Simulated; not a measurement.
# C3H4BN: single points with varied inputs, part 2 of 2

Gaussian basis; the settings change from run to run. Earlier steps stand in the parts before.

## Step 7: revPBE/6-31G

Options: coordinates scaled by 0.92, D3(BJ) dispersion.

File in.yaml:

```yaml
crystal:
  periodic: [false, false, false]
  atoms:
    - {symbol: C, position_ang: [0.621356, 2.284704, -0.579025]}
    - {symbol: C, position_ang: [0.664823, 1.187986, -0.417549]}
    - {symbol: B, position_ang: [0.766150, -0.198673, -0.229346]}
    - {symbol: N, position_ang: [-0.203496, -0.856636, 0.208039]}
    - {symbol: C, position_ang: [-1.078049, -1.468338, 0.605082]}
    - {symbol: H, position_ang: [0.581584, 3.253577, -0.721173]}
    - {symbol: H, position_ang: [1.694490, -0.744555, -0.459107]}
    - {symbol: H, position_ang: [-1.757250, -1.879273, -0.014753]}
    - {symbol: H, position_ang: [-1.208188, -1.621389, 1.592007]}
basis:
  gaussian: {orbitals: 6-31G}
hamiltonian: {xc: {name: revPBE}, dispersion: d3bj}
```

Run with:

```
> dft run in.yaml --threads 2 --pin off --events-out ev --progress --plain --max-ram 4352MiB
```

Output:

```text
Functional definition: revPBE
  name "revPBE"
  cite "Zhang & Yang, Phys. Rev. Lett. 80, 890 (1998) doi:10.1103/PhysRevLett.80.890"
  cite "Perdew, Burke & Ernzerhof, Phys. Rev. Lett. 77, 3865 (1996) doi:10.1103/PhysRevLett.77.3865"
  parameter kappa = 1.245
  parameter beta = 0.06672455060314922
  exchange = pbe_x(kappa = kappa, mu = beta*pi^2/3)
  correlation = pbe_c(beta = beta)
767 factors; integrals over basis functions are off by at most 2.3e-4 eV
mean field evaluation 1: about -5325.9497 eV, gradient 5.8e1 eV
mean field evaluation 2: about -5316.5612 eV, gradient 8.5e1 eV
mean field evaluation 4: about -5334.7918 eV, gradient 6.5e0 eV
mean field evaluation 8: about -5334.8848 eV, gradient 2.0e-1 eV
mean field -5334.88489297 eV, -196.0534037018 hartree, gradient 3.1e-5 eV, S^2 0.000000; 0 other end points of the search recorded, 0 dependent functions left out
reference -5334.88492256 eV, -196.0534047893 hartree; 17, 17 occupied and 36, 36 virtual orbitals, 767 factors
Total energy: -5335.30904284 eV, -196.0689909220 hartree
```

Run time: 1.2 s. Hardware: 2 threads of Intel Xeon at 2.70GHz, shared host.

## Step 8: PBE0/STO-3G

Options: atoms shaken by 0.15 Å, finite nuclei, D3(BJ) dispersion, high accuracy.

File in.yaml:

```yaml
crystal:
  periodic: [false, false, false]
  atoms:
    - {symbol: C, position_ang: [0.523924, 2.443731, -0.784547]}
    - {symbol: C, position_ang: [0.671327, 1.459841, -0.272163]}
    - {symbol: B, position_ang: [0.687151, -0.243704, 0.037716]}
    - {symbol: N, position_ang: [0.002712, -0.904601, 0.218130]}
    - {symbol: C, position_ang: [-1.107739, -1.824846, 0.737247]}
    - {symbol: H, position_ang: [0.411611, 3.486026, -0.469883]}
    - {symbol: H, position_ang: [1.829082, -0.545381, -0.607729]}
    - {symbol: H, position_ang: [-2.021960, -2.031942, -0.177720]}
    - {symbol: H, position_ang: [-1.321689, -1.985225, 1.865651]}
basis:
  gaussian: {orbitals: STO-3G, nuclear_model: gaussian}
hamiltonian: {xc: {name: PBE0}, dispersion: d3bj}
accuracy: high
output: {forces: true}
```

The command is unchanged.

Output, shortened:

```text
Functional definition: PBE0
  name "PBE0"
  cite "Adamo & Barone, J. Chem. Phys. 110, 6158 (1999) doi:10.1063/1.478522"
  cite "Perdew, Burke & Ernzerhof, Phys. Rev. Lett. 77, 3865 (1996) doi:10.1103/PhysRevLett.77.3865"
  parent pbe
[...]
562 factors; integrals over basis functions are off by at most 1.7e-8 eV
[...]
mean field -5253.57528280 eV, -193.0653306417 hartree, gradient 3.4e-8 eV, S^2 0.000000; 0 other end points of the search recorded, 0 dependent functions left out
[...]
reference -5253.57528474 eV, -193.0653307131 hartree; 17, 17 occupied and 12, 12 virtual orbitals, 562 factors
Total energy: -5253.70904412 eV, -193.0702462795 hartree
Atom 0 at     0.523924     2.443731    -0.784547 Å, force    -1.805611    15.019935    -4.030737 eV/Å
Atom 1 at     0.671327     1.459841    -0.272163 Å, force     1.437823   -18.017316     6.796119 eV/Å
Atom 2 at     0.687151    -0.243704     0.037716 Å, force    50.546065    48.022057   -17.064016 eV/Å
Atom 3 at     0.002712    -0.904601     0.218130 Å, force   -54.754003   -50.872920    18.333467 eV/Å
Atom 4 at    -1.107739    -1.824846     0.737247 Å, force     1.957903     4.514641    -5.888324 eV/Å
Atom 5 at     0.411611     3.486026    -0.469883 Å, force    -0.059146     0.048111    -1.772091 eV/Å
Atom 6 at     1.829082    -0.545381    -0.607729 Å, force    -1.872671     0.433431     1.747170 eV/Å
Atom 7 at    -2.021960    -2.031942    -0.177720 Å, force     3.657557     0.544743     3.811876 eV/Å
Atom 8 at    -1.321689    -1.985225     1.865651 Å, force     0.892084     0.307318    -1.933464 eV/Å
Dipole moment:    -0.421734    -0.487556     0.332185 e Å
```

It took 2.4 s on 2 threads of Intel Xeon at 2.70GHz, shared host.

Largest force 76.956 eV/Å, dipole 3.48 D.

## Step 9: RPBE/def2-SVP

This run has a grid of angular degree 11, D4 dispersion.

File in.yaml:

```yaml
crystal:
  periodic: [false, false, false]
  atoms:
    - {symbol: C, position_ang: [0.675387, 2.483374, -0.629375]}
    - {symbol: C, position_ang: [0.722633, 1.291289, -0.453858]}
    - {symbol: B, position_ang: [0.832772, -0.215949, -0.249289]}
    - {symbol: N, position_ang: [-0.221191, -0.931126, 0.226130]}
    - {symbol: C, position_ang: [-1.171793, -1.596019, 0.657698]}
    - {symbol: H, position_ang: [0.632156, 3.536496, -0.783884]}
    - {symbol: H, position_ang: [1.841837, -0.809299, -0.499029]}
    - {symbol: H, position_ang: [-1.910055, -2.042688, -0.016036]}
    - {symbol: H, position_ang: [-1.313248, -1.762379, 1.730442]}
basis:
  gaussian: {orbitals: def2-SVP, final_grid: {core_spheres: 5, valence_spheres: 4, degree: 11}}
hamiltonian: {xc: {name: RPBE}, dispersion: d4}
```

The command is unchanged.

Output:

```text
Functional definition: RPBE
  name "RPBE"
  cite "Hammer, Hansen & Nørskov, Phys. Rev. B 59, 7413 (1999) doi:10.1103/PhysRevB.59.7413"
  cite "Perdew, Burke & Ernzerhof, Phys. Rev. Lett. 77, 3865 (1996) doi:10.1103/PhysRevLett.77.3865"
  parameter kappa = 0.804
  parameter beta = 0.06672455060314922
  exchange = rpbe_x(kappa = kappa, mu = beta*pi^2/3)
  correlation = pbe_c(beta = beta)
1032 factors; their error is unknown
mean field evaluation 1: about -5328.9569 eV, gradient 5.6e1 eV
mean field evaluation 2: about -5314.2848 eV, gradient 9.3e1 eV
mean field evaluation 4: about -5337.1314 eV, gradient 9.0e0 eV
mean field evaluation 8: about -5337.3418 eV, gradient 1.9e-1 eV
mean field evaluation 16: about -5337.3146 eV, gradient 4.2e-4 eV
mean field -5337.31455580 eV, -196.1426921641 hartree, gradient 4.2e-5 eV, S^2 0.000000; 0 other end points of the search recorded, 0 dependent functions left out
reference -5337.31457580 eV, -196.1426928991 hartree; 17, 17 occupied and 73, 73 virtual orbitals, 1032 factors
Total energy: -5337.89304514 eV, -196.1639512549 hartree
```

Run time: 1 s. Hardware: 2 threads of Intel Xeon at 2.70GHz, shared host.

## Step 10: wB97/def2-TZVP

Set apart from the defaults: charge +1, multiplicity 2, atoms shaken by 0.03 Å, high accuracy.

File in.yaml:

```yaml
crystal:
  periodic: [false, false, false]
  atoms:
    - {symbol: C, position_ang: [0.685442, 2.490678, -0.605053]}
    - {symbol: C, position_ang: [0.773761, 1.312651, -0.480607]}
    - {symbol: B, position_ang: [0.846879, -0.259175, -0.260686]}
    - {symbol: N, position_ang: [-0.266468, -0.923564, 0.183033]}
    - {symbol: C, position_ang: [-1.199760, -1.600922, 0.705246]}
    - {symbol: H, position_ang: [0.605318, 3.609005, -0.721454]}
    - {symbol: H, position_ang: [1.807903, -0.815970, -0.491196]}
    - {symbol: H, position_ang: [-1.930818, -2.005452, -0.019902]}
    - {symbol: H, position_ang: [-1.357640, -1.801608, 1.828785]}
basis:
  gaussian: {orbitals: def2-TZVP}
total_charge: 1
magnetization: {spin_polarized: true, initial_magnetization: 1}
hamiltonian: {xc: {name: wB97}}
accuracy: high
output: {forces: true}
```

Launched as before.

Output, shortened:

```text
Functional definition: wB97
  name "wB97"
  cite "Chai & Head-Gordon, J. Chem. Phys. 128, 084106 (2008) doi:10.1063/1.2834918"
  cite "Becke, J. Chem. Phys. 107, 8554 (1997) doi:10.1063/1.475007"
[...]
  # The coefficients of nought are those of the uniform gas.
[...]
      + integral(e_c_pw_opposite_spin*poly(b97_u_opposite, 1, cos1, cos2, cos3, cos4))
3038 factors; integrals over basis functions are off by at most 3.9e-8 eV
662 factors; integrals over basis functions are off by at most 9.3e-9 eV
[...]
mean field -5331.15883886 eV, -195.9164737387 hartree, gradient 4.2e-8 eV, S^2 0.806856; 4 other end points of the search recorded, 0 dependent functions left out
[...]
reference -5331.15883780 eV, -195.9164737000 hartree; 17, 16 occupied and 162, 163 virtual orbitals, 3038 factors
Total energy: -5331.15883780 eV, -195.9164737000 hartree
Atom 0 at     0.685442     2.490678    -0.605053 Å, force    -0.370541     5.384899    -0.584086 eV/Å
Atom 1 at     0.773761     1.312651    -0.480607 Å, force    -0.123874    -5.935559     0.921308 eV/Å
Atom 2 at     0.846879    -0.259175    -0.260686 Å, force     1.265922     4.289131    -1.220267 eV/Å
Atom 3 at    -0.266468    -0.923564     0.183033 Å, force    -3.832709    -2.408225     2.634269 eV/Å
Atom 4 at    -1.199760    -1.600922     0.705246 Å, force     1.145978     0.973060    -0.472432 eV/Å
Atom 5 at     0.605318     3.609005    -0.721454 Å, force     0.165547    -1.800427     0.167336 eV/Å
Atom 6 at     1.807903    -0.815970    -0.491196 Å, force     1.187917    -0.922715    -0.214331 eV/Å
Atom 7 at    -1.930818    -2.005452    -0.019902 Å, force     0.025851    -0.044247     0.336842 eV/Å
Atom 8 at    -1.357640    -1.801608     1.828785 Å, force     0.535909     0.464084    -1.568639 eV/Å
Dipole moment:    -0.539112    -0.314214     0.277330 e Å
```

Wall time 95 s (2 threads of Intel Xeon at 2.70GHz, shared host); peak memory 1.3 GiB.

Largest force 6.008 eV/Å, ⟨S²⟩ 0.807.

## Step 11: The runs in one table

```csv
level,charge,multiplicity,geometry,functions,energy (eV),time
r2SCAN/def2-TZVP,0,1,relaxed,179,-5339.371,5.5 s
wB97X/def2-SVPD,-1,2,shaken,132,-5333.662,28 s
SPW92/ANO-RCC-VTZP,-1,2,"relaxed, point charge",206,-5300.006,1.8 min
RPA/def2-TZVPP,1,2,shaken,211,-5314.412,29 s
B97M-V/cc-pVTZ-DK,-1,2,relaxed,206,-5343.909,53 s
revPBE/6-31G,0,1,scaled,53,-5335.309,1.2 s
PBE0/STO-3G,0,1,shaken,29,-5253.709,2.4 s
RPBE/def2-SVP,0,1,relaxed,90,-5337.893,1 s
wB97/def2-TZVP,1,2,shaken,179,-5331.159,95 s
```

## Step 12: Outcome

This closing draws on all 2 parts.

| quantity | value |
| --- | --- |
| runs | 9 |
| quickest | RPBE/def2-SVP, 1 s |
| slowest | SPW92/ANO-RCC-VTZP, 1.8 min |
| spread of total energies, same state and geometry | 1.5 eV |

What this shows: Run time spans a factor of 108, from RPBE/def2-SVP to SPW92/ANO-RCC-VTZP. The jobs differ in tasks and options as well as level. 
